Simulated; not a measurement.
# C4H10Cl2InN: one molecule under many settings

How do the results and run time of C4H10Cl2InN respond when the settings are drawn wide?

The runs use an electronic-structure code, Gaussian basis; the settings change from run to run.

### Step 1. The molecule

The structure was relaxed beforehand with PBE0-D4 in a triple-zeta def2 set. In takes a core potential in def2 sets; no spin-orbit term is included.

SMILES `CC[N](CC)[In]([Cl])[Cl]`, 18 atoms, charge 0, spin multiplicity 1.

Atoms are counted from 1 here; the program's logs count them from 0.

Bond lengths: C1–C2 1.513 Å, C1–H9 1.093 Å, C1–H10 1.091 Å, C1–H11 1.102 Å, C2–N3 1.445 Å, C2–H12 1.103 Å, C2–H13 1.100 Å, N3–C4 1.445 Å, N3–In6 2.041 Å, C4–C5 1.513 Å, C4–H14 1.103 Å, C4–H15 1.100 Å, C5–H16 1.102 Å, C5–H17 1.091 Å, C5–H18 1.093 Å, In6–Cl7 2.312 Å, In6–Cl8 2.332 Å. Angles: C2–C1–H9 111.0°, C2–C1–H10 111.7°, C2–C1–H11 111.3°, H9–C1–H10 108.3°, H9–C1–H11 108.8°, H10–C1–H11 105.7°, C1–C2–N3 111.3°, C1–C2–H12 109.6°, C1–C2–H13 109.0°, N3–C2–H12 112.3°, N3–C2–H13 108.4°, H12–C2–H13 106.2°, C2–N3–C4 114.1°, C2–N3–In6 115.4°, C4–N3–In6 115.4°, N3–C4–C5 111.3°, N3–C4–H14 112.3°, N3–C4–H15 108.4° and more.

### Step 2. r2SCAN0/ANO-RCC-VTZP

This run has coordinates scaled by 1.05, D3(BJ) dispersion.

Contents of in.yaml:

```yaml
crystal:
  periodic: [false, false, false]
  atoms:
    - {symbol: C, position_ang: [2.490282, 0.081520, -0.617204]}
    - {symbol: C, position_ang: [1.425664, -0.701951, 0.263877]}
    - {symbol: N, position_ang: [0.118115, 0.062082, 0.356452]}
    - {symbol: C, position_ang: [-0.984867, -0.685076, 1.082520]}
    - {symbol: C, position_ang: [-2.356632, 0.114039, 1.026423]}
    - {symbol: In, position_ang: [-0.481951, 1.078407, -1.431990]}
    - {symbol: Cl, position_ang: [-0.531559, 3.500075, -1.592987]}
    - {symbol: Cl, position_ang: [-1.175693, -0.047965, -3.492266]}
    - {symbol: H, position_ang: [2.650366, 1.145801, -0.218947]}
    - {symbol: H, position_ang: [3.503778, -0.452960, -0.630766]}
    - {symbol: H, position_ang: [2.155276, 0.144507, -1.723110]}
    - {symbol: H, position_ang: [1.280881, -1.769876, -0.161623]}
    - {symbol: H, position_ang: [1.845853, -0.834852, 1.331717]}
    - {symbol: H, position_ang: [-1.141195, -1.753541, 0.662491]}
    - {symbol: H, position_ang: [-0.670440, -0.815699, 2.186418]}
    - {symbol: H, position_ang: [-2.762850, 0.175597, -0.055471]}
    - {symbol: H, position_ang: [-3.175353, -0.407548, 1.635247]}
    - {symbol: H, position_ang: [-2.229157, 1.179306, 1.433714]}
basis:
  gaussian: {orbitals: ANO-RCC-VTZP}
hamiltonian: {xc: {name: r2SCAN0}, dispersion: d3bj}
```

Launch:

```console
$ dft run in.yaml --threads 4 --pin off --events-out ev --progress --plain --max-ram 66560MiB --backend cuda --devices 0, --max-vram 37GiB
```

The program printed:

```text
Warning: the engine holds no damping parameters fitted to this dispersion correction and functional, so the run takes those fitted to r2scan0 beside the three-body term, which d3bj leaves out (hamiltonian.dispersion, under Limitations)
Functional definition: r2SCAN0
  name "r2SCAN0"
  cite "Bursch, Neugebauer, Ehlert & Grimme, J. Chem. Phys. 156, 134105 (2022) doi:10.1063/5.0086040"
  cite "Furness, Kaplan, Ning, Perdew & Sun, J. Phys. Chem. Lett. 11, 8208 (2020) doi:10.1021/acs.jpclett.0c02405"
  cite "Furness, Kaplan, Ning, Perdew & Sun, J. Phys. Chem. Lett. 11, 9248 (2020) doi:10.1021/acs.jpclett.0c03077"
  parent r2scan
  parameter a = 0.25
  parameter k0 = 0.174
  parameter k1 = 0.065
  parameter a1 = 4.9479
  exchange = (1 - a)*r2scan_x(k0 = k0, k1 = k1, a1 = a1) + a*exact_x
  correlation = r2scan_c
3210 factors; their error is unknown
mean field evaluation 1: about -190941.3869 eV, gradient 6.9e1 eV
mean field evaluation 2: about -190913.8797 eV, gradient 1.2e2 eV
mean field evaluation 4: about -190952.7957 eV, gradient 6.2e0 eV
mean field evaluation 8: about -190952.8860 eV, gradient 3.1e-1 eV
mean field evaluation 16: about -190953.0580 eV, gradient 4.2e-4 eV
mean field -190953.05803281 eV, -7017.3954500743 hartree, gradient 6.2e-6 eV, S^2 0.000000; 0 other end points of the search recorded, 0 dependent functions left out
reference -190953.05805809 eV, -7017.3954510032 hartree; 62, 62 occupied and 364, 364 virtual orbitals, 3210 factors
Total energy: -190953.24210719 eV, -7017.4022146829 hartree
Relativity: scalar
```

It took 11 s on 1 × H100 (card shared with other runs) with 4 threads of AMD EPYC 7R13, shared host; peak host memory 1.3 GiB.

### Step 3. CAM-B3LYP/def2-TZVPP

Contents of in.yaml:

```yaml
crystal:
  periodic: [false, false, false]
  atoms:
    - {symbol: C, position_ang: [2.371698, 0.077638, -0.587814]}
    - {symbol: C, position_ang: [1.357775, -0.668525, 0.251311]}
    - {symbol: N, position_ang: [0.112490, 0.059126, 0.339478]}
    - {symbol: C, position_ang: [-0.937968, -0.652453, 1.030972]}
    - {symbol: C, position_ang: [-2.244412, 0.108609, 0.977546]}
    - {symbol: In, position_ang: [-0.459000, 1.027054, -1.363800]}
    - {symbol: Cl, position_ang: [-0.506247, 3.333404, -1.517130]}
    - {symbol: Cl, position_ang: [-1.119707, -0.045681, -3.325968]}
    - {symbol: H, position_ang: [2.524158, 1.091239, -0.208521]}
    - {symbol: H, position_ang: [3.336931, -0.431390, -0.600729]}
    - {symbol: H, position_ang: [2.052644, 0.137626, -1.641057]}
    - {symbol: H, position_ang: [1.219887, -1.685596, -0.153927]}
    - {symbol: H, position_ang: [1.757955, -0.795097, 1.268302]}
    - {symbol: H, position_ang: [-1.086852, -1.670039, 0.630944]}
    - {symbol: H, position_ang: [-0.638515, -0.776856, 2.082303]}
    - {symbol: H, position_ang: [-2.631286, 0.167235, -0.052829]}
    - {symbol: H, position_ang: [-3.024146, -0.388141, 1.557379]}
    - {symbol: H, position_ang: [-2.123007, 1.123149, 1.365442]}
basis:
  gaussian: {orbitals: def2-TZVPP}
hamiltonian: {xc: {name: CAM-B3LYP}}
output: {forces: true}
```

The command is unchanged.

The program printed, shortened:

```text
Functional definition: CAM-B3LYP
  name "CAM-B3LYP"
  cite "Yanai, Tew & Handy, Chem. Phys. Lett. 393, 51 (2004) doi:10.1016/j.cplett.2004.06.011"
  cite "Iikura, Tsuneda, Yanai & Hirao, J. Chem. Phys. 115, 3540 (2001) doi:10.1063/1.1383587"
  cite "Becke, Phys. Rev. A 38, 3098 (1988) doi:10.1103/PhysRevA.38.3098"
  cite "Lee, Yang & Parr, Phys. Rev. B 37, 785 (1988) doi:10.1103/PhysRevB.37.785"
  cite "Vosko, Wilk & Nusair, Can. J. Phys. 58, 1200 (1980) doi:10.1139/p80-159"
[...]
  # Exact exchange under (alpha + beta erf(omega r))/r, Becke's under what is left of 1/r.
[...]
2556 factors; their error is unknown
611 factors; integrals over basis functions are off by at most 1.3e-5 eV
[...]
mean field -36023.23788784 eV, -1323.8295749504 hartree, gradient 5.7e-5 eV, S^2 0.000000; 0 other end points of the search recorded, 0 dependent functions left out
[...]
Atom 8 at     2.524158     1.091239    -0.208521 Å, force    -0.004677    -0.096261    -0.033422 eV/Å
Atom 9 at     3.336931    -0.431390    -0.600729 Å, force    -0.078478     0.043381     0.004098 eV/Å
Atom 10 at     2.052644     0.137626    -1.641057 Å, force     0.040189     0.001849     0.106733 eV/Å
Atom 11 at     1.219887    -1.685596    -0.153927 Å, force     0.001714     0.101232     0.035789 eV/Å
Atom 12 at     1.757955    -0.795097     1.268302 Å, force    -0.031245     0.001203    -0.107483 eV/Å
Atom 13 at    -1.086852    -1.670039     0.630944 Å, force     0.021592     0.101227     0.029041 eV/Å
Atom 14 at    -0.638515    -0.776856     2.082303 Å, force    -0.040611     0.001160    -0.104297 eV/Å
Atom 15 at    -2.631286     0.167235    -0.052829 Å, force     0.033113     0.002083     0.108856 eV/Å
Atom 16 at    -3.024146    -0.388141     1.557379 Å, force     0.065255     0.042468    -0.044794 eV/Å
Atom 17 at    -2.123007     1.123149     1.365442 Å, force    -0.017750    -0.096468    -0.028989 eV/Å
Dipole moment:     0.200644    -0.456152     0.602904 e Å
```

It took 11 s on 1 × H100 (card shared with other runs) with 4 threads of AMD EPYC 7R13, shared host; peak host memory 1.1 GiB.

Largest force 0.240 eV/Å, dipole 3.76 D.

### Step 4. r2SCAN50/def2-mTZVPP

Set apart from the defaults: unrestricted orbitals, finite nuclei.

in.yaml, as its differences from that of step 3:

```diff
@@ -22,4 +22,5 @@
 basis:
-  gaussian: {orbitals: def2-TZVPP}
-hamiltonian: {xc: {name: CAM-B3LYP}}
+  gaussian: {orbitals: def2-mTZVPP, nuclear_model: gaussian}
+magnetization: {spin_polarized: true, initial_magnetization: 0}
+hamiltonian: {xc: {name: r2SCAN50}}
 output: {forces: true}
```

Launch:

```console
$ dft run in.yaml --threads 4 --pin off --events-out ev --progress --plain --max-ram 66560MiB --backend cpu
```

The program printed, shortened:

```text
Functional definition: r2SCAN50
  name "r2SCAN50"
  cite "Bursch, Neugebauer, Ehlert & Grimme, J. Chem. Phys. 156, 134105 (2022) doi:10.1063/5.0086040"
  cite "Furness, Kaplan, Ning, Perdew & Sun, J. Phys. Chem. Lett. 11, 8208 (2020) doi:10.1021/acs.jpclett.0c02405"
  cite "Furness, Kaplan, Ning, Perdew & Sun, J. Phys. Chem. Lett. 11, 9248 (2020) doi:10.1021/acs.jpclett.0c03077"
  parent r2scan
[...]
2317 factors; integrals over basis functions are off by at most 1.3e-3 eV
[...]
mean field -36019.40772412 eV, -1323.6888190301 hartree, gradient 6.7e-5 eV, S^2 0.000000; 0 other end points of the search recorded, 0 dependent functions left out
[...]
reference -36019.40773550 eV, -1323.6888194482 hartree; 48, 48 occupied and 192, 192 virtual orbitals, 2317 factors
Total energy: -36019.40773550 eV, -1323.6888194482 hartree
[...]
Atom 8 at     2.524158     1.091239    -0.208521 Å, force    -0.051622    -0.258989    -0.082889 eV/Å
Atom 9 at     3.336931    -0.431390    -0.600729 Å, force    -0.260074     0.130057     0.006357 eV/Å
Atom 10 at     2.052644     0.137626    -1.641057 Å, force     0.083159    -0.025003     0.248958 eV/Å
Atom 11 at     1.219887    -1.685596    -0.153927 Å, force     0.019294     0.305074     0.094741 eV/Å
Atom 12 at     1.757955    -0.795097     1.268302 Å, force    -0.095260     0.046950    -0.286611 eV/Å
Atom 13 at    -1.086852    -1.670039     0.630944 Å, force     0.045871     0.305053     0.085473 eV/Å
Atom 14 at    -0.638515    -0.776856     2.082303 Å, force    -0.098217     0.046646    -0.285726 eV/Å
Atom 15 at    -2.631286     0.167235    -0.052829 Å, force     0.085262    -0.024463     0.248136 eV/Å
Atom 16 at    -3.024146    -0.388141     1.557379 Å, force     0.211705     0.126851    -0.153964 eV/Å
Atom 17 at    -2.123007     1.123149     1.365442 Å, force    -0.012393    -0.259532    -0.095866 eV/Å
Dipole moment:     0.207451    -0.474490     0.623381 e Å
```

Run time: 21 s. Hardware: 4 threads of AMD EPYC 7R13, shared host; peak memory 1.4 GiB.

Largest force 0.320 eV/Å, dipole 3.89 D, ⟨S²⟩ 0.000.

### Step 5. B2GP-PLYP/def2-mTZVP

in.yaml, as its differences from that of step 4:

```diff
@@ -22,5 +22,4 @@
 basis:
-  gaussian: {orbitals: def2-mTZVPP, nuclear_model: gaussian}
-magnetization: {spin_polarized: true, initial_magnetization: 0}
-hamiltonian: {xc: {name: r2SCAN50}}
+  gaussian: {orbitals: def2-mTZVP}
+hamiltonian: {xc: {name: B2GP-PLYP}}
 output: {forces: true}
```

Launched as before.

The program printed, shortened:

```text
Functional definition: B2GP-PLYP
  name "B2GP-PLYP"
  cite "Karton, Tarnopolsky, Lamère, Schatz & Martin, J. Phys. Chem. A 112, 12868 (2008) doi:10.1021/jp801805p"
  cite "Becke, Phys. Rev. A 38, 3098 (1988) doi:10.1103/PhysRevA.38.3098"
  cite "Lee, Yang & Parr, Phys. Rev. B 37, 785 (1988) doi:10.1103/PhysRevB.37.785"
[...]
2026 factors; integrals over basis functions are off by at most 1.0e-3 eV
[...]
mean field -35984.24730115 eV, -1322.3966973184 hartree, gradient 2.3e-6 eV, S^2 0.000000; 0 other end points of the search recorded, 0 dependent functions left out
19 core orbitals not correlated: weight in the atoms' cores, before any rotation towards them, 1.000 or more for the frozen orbitals, at most 0.000 for the correlated occupied ones
reference -35984.24748242 eV, -1322.3967039800 hartree; 29, 29 occupied and 157, 157 virtual orbitals, 2026 factors
[...]
Atom 8 at     2.524158     1.091239    -0.208521 Å, force    -0.012132    -0.149698    -0.042178 eV/Å
Atom 9 at     3.336931    -0.431390    -0.600729 Å, force    -0.118645     0.056501     0.011747 eV/Å
Atom 10 at     2.052644     0.137626    -1.641057 Å, force     0.073755    -0.013893     0.148577 eV/Å
Atom 11 at     1.219887    -1.685596    -0.153927 Å, force     0.012043     0.127948     0.032964 eV/Å
Atom 12 at     1.757955    -0.795097     1.268302 Å, force    -0.049370     0.018157    -0.145876 eV/Å
Atom 13 at    -1.086852    -1.670039     0.630944 Å, force     0.011962     0.128082     0.032940 eV/Å
Atom 14 at    -0.638515    -0.776856     2.082303 Å, force    -0.049426     0.018027    -0.145862 eV/Å
Atom 15 at    -2.631286     0.167235    -0.052829 Å, force     0.031786    -0.013313     0.162385 eV/Å
Atom 16 at    -3.024146    -0.388141     1.557379 Å, force     0.101902     0.055070    -0.063236 eV/Å
Atom 17 at    -2.123007     1.123149     1.365442 Å, force    -0.017777    -0.149994    -0.040123 eV/Å
Dipole moment:     0.203926    -0.466497     0.612843 e Å
```

It took 24 s on 4 threads of AMD EPYC 7R13, shared host; peak memory 0.84 GiB.

Largest force 0.483 eV/Å, dipole 3.83 D.

### Step 6. wB97X-V/def2-SVPD

This run has charge +1, multiplicity 2, a point charge of -1.00 e beside it, relativity set to none, high accuracy.

in.yaml, as its differences from that of step 5:

```diff
@@ -22,4 +22,7 @@
 basis:
-  gaussian: {orbitals: def2-mTZVP}
-hamiltonian: {xc: {name: B2GP-PLYP}}
+  gaussian: {orbitals: def2-SVPD, point_charges: [{charge: -1.00, position_ang: [7.203, -0.194, -0.041]}]}
+total_charge: 1
+magnetization: {spin_polarized: true, initial_magnetization: 1}
+hamiltonian: {xc: {name: wB97X-V}, pseudopotentials: {relativity: none}}
+accuracy: high
 output: {forces: true}
```

The command is unchanged.

The program printed, shortened:

```text
Functional definition: wB97X-V
  name "wB97X-V"
  cite "Mardirossian & Head-Gordon, Phys. Chem. Chem. Phys. 16, 9904 (2014) doi:10.1039/C3CP54374A"
  cite "Becke, J. Chem. Phys. 107, 8554 (1997) doi:10.1063/1.475007"
  cite "Vydrov & Van Voorhis, J. Chem. Phys. 133, 244103 (2010) doi:10.1063/1.3521275"
[...]
      + integral(e_c_pw_opposite_spin*poly(b97_u_opposite, cos0, cos1)) + vv10(b, c)
5472 factors; integrals over basis functions are off by at most 4.5e-9 eV
953 factors; integrals over basis functions are off by at most 1.8e-9 eV
[...]
mean field -35999.93565527 eV, -1322.9732336982 hartree, gradient 8.6e-8 eV, S^2 0.755257; 0 other end points of the search recorded, 0 dependent functions left out
[...]
reference -35999.93565497 eV, -1322.9732336873 hartree; 48, 47 occupied and 218, 219 virtual orbitals, 5472 factors
Total energy: -35999.93565497 eV, -1322.9732336873 hartree
[...]
Atom 8 at     2.524158     1.091239    -0.208521 Å, force     0.192246     0.221319     0.140693 eV/Å
Atom 9 at     3.336931    -0.431390    -0.600729 Å, force     0.348762    -0.081676     0.026862 eV/Å
Atom 10 at     2.052644     0.137626    -1.641057 Å, force    -0.076736    -0.031183    -0.342477 eV/Å
Atom 11 at     1.219887    -1.685596    -0.153927 Å, force    -0.500585    -0.143026     0.073803 eV/Å
Atom 12 at     1.757955    -0.795097     1.268302 Å, force    -0.067061    -0.156225     0.290345 eV/Å
Atom 13 at    -1.086852    -1.670039     0.630944 Å, force     0.429758    -0.083815    -0.239901 eV/Å
Atom 14 at    -0.638515    -0.776856     2.082303 Å, force     0.241634    -0.140356     0.131316 eV/Å
Atom 15 at    -2.631286     0.167235    -0.052829 Å, force    -0.136655    -0.008350    -0.229919 eV/Å
Atom 16 at    -3.024146    -0.388141     1.557379 Å, force    -0.130824    -0.132233     0.125532 eV/Å
Atom 17 at    -2.123007     1.123149     1.365442 Å, force    -0.015771     0.246344     0.159991 eV/Å
Dipole moment:     0.815021    -1.204492     1.527902 e Å
```

Wall time 2.9 min (4 threads of AMD EPYC 7R13, shared host); peak memory 4.9 GiB.

Largest force 2.919 eV/Å, ⟨S²⟩ 0.755.

(Part 1 of 2 ends here.)
